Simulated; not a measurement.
Molecular dynamics of Na6S2ClO8F

Input:

```yaml
accuracy: low
crystal:
  lattice:
    - [0.0, 5.075, 5.075]
    - [5.075, 0.0, 5.075]
    - [5.075, 5.075, 0.0]
  atoms:
    - { symbol: Na, position: [0.775, 0.225, 0.225] }
    - { symbol: Na, position: [0.225, 0.775, 0.225] }
    - { symbol: Na, position: [0.225, 0.775, 0.775] }
    - { symbol: Na, position: [0.775, 0.225, 0.775] }
    - { symbol: Na, position: [0.225, 0.225, 0.775] }
    - { symbol: Na, position: [0.775, 0.775, 0.225] }
    - { symbol: S, position: [0.25, 0.25, 0.25] }
    - { symbol: S, position: [0.75, 0.75, 0.75] }
    - { symbol: Cl, position: [0.0, 0.0, 0.0] }
    - { symbol: O, position: [0.165, 0.165, 0.165] }
    - { symbol: O, position: [0.495, 0.835, 0.835] }
    - { symbol: O, position: [0.165, 0.165, 0.505] }
    - { symbol: O, position: [0.835, 0.495, 0.835] }
    - { symbol: O, position: [0.505, 0.165, 0.165] }
    - { symbol: O, position: [0.835, 0.835, 0.835] }
    - { symbol: O, position: [0.165, 0.505, 0.165] }
    - { symbol: O, position: [0.835, 0.835, 0.495] }
    - { symbol: F, position: [0.5, 0.5, 0.5] }
basis:
  ecutwfc: 420.0
kpoints:
  mp_grid: { grid: [2, 2, 2] }
hamiltonian:
  xc: pbesol
scf:
  occupations: { method: fermi_dirac, width: 0.05 }
  lower_state_search: "off"
md:
  timestep: 1
  n_steps: 120
  ensemble: npt_langevin
  temperature: 500.0
  initial_velocities: maxwell_boltzmann
  seed: 944138
  friction: 0.05
  pressure: 0.0
  fix_cell: [shape]
```

Command:

```bash
$ dft run input.yaml --threads 1 --pin off --max-ram 3072MiB --backend cpu --events-out ev --progress --plain --runs-dir out
```

It starts from an unrelaxed structure (largest force component 1.97 eV/Å).

Output, in part (step lines):

```
md step     0: t =     0.00 fs  T =   472.2 K  F+E_penalty+E_count = -16981.95576316 eV  E_kin = 1.098710 eV  conserved = -16981.09687902 eV  P_inst = 4.5639 GPa  V = 261.4196 Å³  selection 1  (8 SCF iters)
md step     1: t =     1.00 fs  T =   446.8 K  F+E_penalty+E_count = -16981.98774888 eV  E_kin = 1.039583 eV  conserved = -16981.09674865 eV  P_inst = 4.4678 GPa  V = 261.4503 Å³  selection 1  (7 SCF iters)
md step     2: t =     2.00 fs  T =   405.7 K  F+E_penalty+E_count = -16982.02147365 eV  E_kin = 0.943851 eV  conserved = -16981.09639359 eV  P_inst = 4.3089 GPa  V = 261.5534 Å³  selection 1  (8 SCF iters)
md step     3: t =     3.00 fs  T =   439.4 K  F+E_penalty+E_count = -16982.05555101 eV  E_kin = 1.022240 eV  conserved = -16981.09659919 eV  P_inst = 4.1661 GPa  V = 261.7129 Å³  selection 1  (8 SCF iters)
md step     4: t =     4.00 fs  T =   418.9 K  F+E_penalty+E_count = -16982.08418102 eV  E_kin = 0.974572 eV  conserved = -16981.09650461 eV  P_inst = 3.9438 GPa  V = 261.9706 Å³  selection 1  (8 SCF iters)
md step     5: t =     5.00 fs  T =   394.6 K  F+E_penalty+E_count = -16982.10914691 eV  E_kin = 0.918004 eV  conserved = -16981.09619667 eV  P_inst = 3.7370 GPa  V = 262.3024 Å³  selection 1  (6 SCF iters)
md step     6: t =     6.00 fs  T =   435.4 K  F+E_penalty+E_count = -16982.14272595 eV  E_kin = 1.013037 eV  conserved = -16981.09619310 eV  P_inst = 3.6085 GPa  V = 262.5963 Å³  selection 1  (6 SCF iters)
md step     7: t =     7.00 fs  T =   412.7 K  F+E_penalty+E_count = -16982.18493884 eV  E_kin = 0.960113 eV  conserved = -16981.09622474 eV  P_inst = 3.3812 GPa  V = 262.9375 Å³  selection 1  (6 SCF iters)
[... lines left out ...]
```

The steps, from the saved trajectory:

```tsv
time (fs)	T (K)	potential energy less start (eV)	conserved less start (meV/atom)	P (GPa)	volume (Å³)
0.0	472	0.000	0.00	4.6	261.4
4.0	419	-0.128	0.02	3.9	262.0
8.0	491	-0.272	0.02	3.2	263.5
12.0	568	-0.471	-0.01	2.4	266.6
16.0	601	-0.572	0.01	2.1	269.0
20.0	567	-0.630	0.01	2.0	270.3
24.0	497	-0.712	0.04	1.9	272.1
28.0	584	-0.893	-0.03	0.9	273.8
32.0	623	-0.953	-0.07	-0.2	275.7
36.0	472	-0.801	0.00	-1.0	278.1
40.0	472	-0.721	0.04	-0.7	278.3
44.0	431	-0.764	0.01	-0.5	278.5
48.0	435	-0.798	-0.04	-0.3	279.0
52.0	297	-0.744	0.03	0.0	279.8
56.0	420	-0.703	0.03	-0.1	280.6
60.0	449	-0.689	-0.01	-0.8	281.8
64.0	508	-0.628	-0.02	-1.4	282.9
68.0	444	-0.448	0.02	-1.7	284.1
72.0	475	-0.339	0.03	-1.8	285.8
76.0	475	-0.429	-0.02	-1.9	287.1
80.0	437	-0.532	-0.01	-1.2	287.6
84.0	485	-0.503	0.01	-0.4	287.3
88.0	539	-0.506	-0.02	-0.3	286.2
92.0	533	-0.514	-0.02	-1.4	285.1
96.0	458	-0.453	0.02	-1.9	284.3
100.0	541	-0.415	-0.07	-0.5	282.9
104.0	422	-0.314	-0.03	1.4	281.2
108.0	612	-0.280	-0.11	2.3	281.5
112.0	601	-0.257	-0.06	1.7	282.6
116.0	521	-0.223	-0.01	0.7	283.0
120.0	603	-0.406	-0.12	-0.6	283.6
```

All steps were run. The conserved energy stayed within 0.2 meV per atom of its start (net change -0.12 meV per atom), so the integration is sound. A run of 0.12 ps of so small a system gives no equilibrium averages. Limits of this set-up: coarse k mesh, low accuracy level. The cell's volume went from 261 to 284 Å³.

Mean squared displacements from the first frame to the last, about the centre of mass, the cell's change included: Na 0.13 Å², S 0.03 Å², Cl 0.04 Å², O 0.13 Å², F 0.09 Å².

Last frame:

```xyz
18
Lattice="0.0000 5.2149 5.2149 5.2149 0.0000 5.2149 5.2149 5.2149 0.0000" Properties=species:S:1:pos:R:3
Na 2.535 5.535 5.452
Na 4.903 2.711 4.772
Na 7.773 5.197 5.285
Na 5.378 8.031 4.868
Na 5.201 5.008 2.507
Na 5.109 5.228 7.968
S 2.593 2.588 2.503
S 7.720 7.842 7.842
Cl -0.024 -0.024 0.096
O 1.592 1.738 1.914
O 8.478 6.675 7.313
O 3.358 3.308 1.444
O 6.780 8.611 6.965
O 1.939 3.585 3.413
O 8.736 8.854 8.392
O 3.593 1.744 3.334
O 6.842 7.246 8.968
F 5.203 4.924 5.116
```

Run time: 18 min on 1 thread of Arm Neoverse V1, on a shared host, peak memory 0.8 GiB.
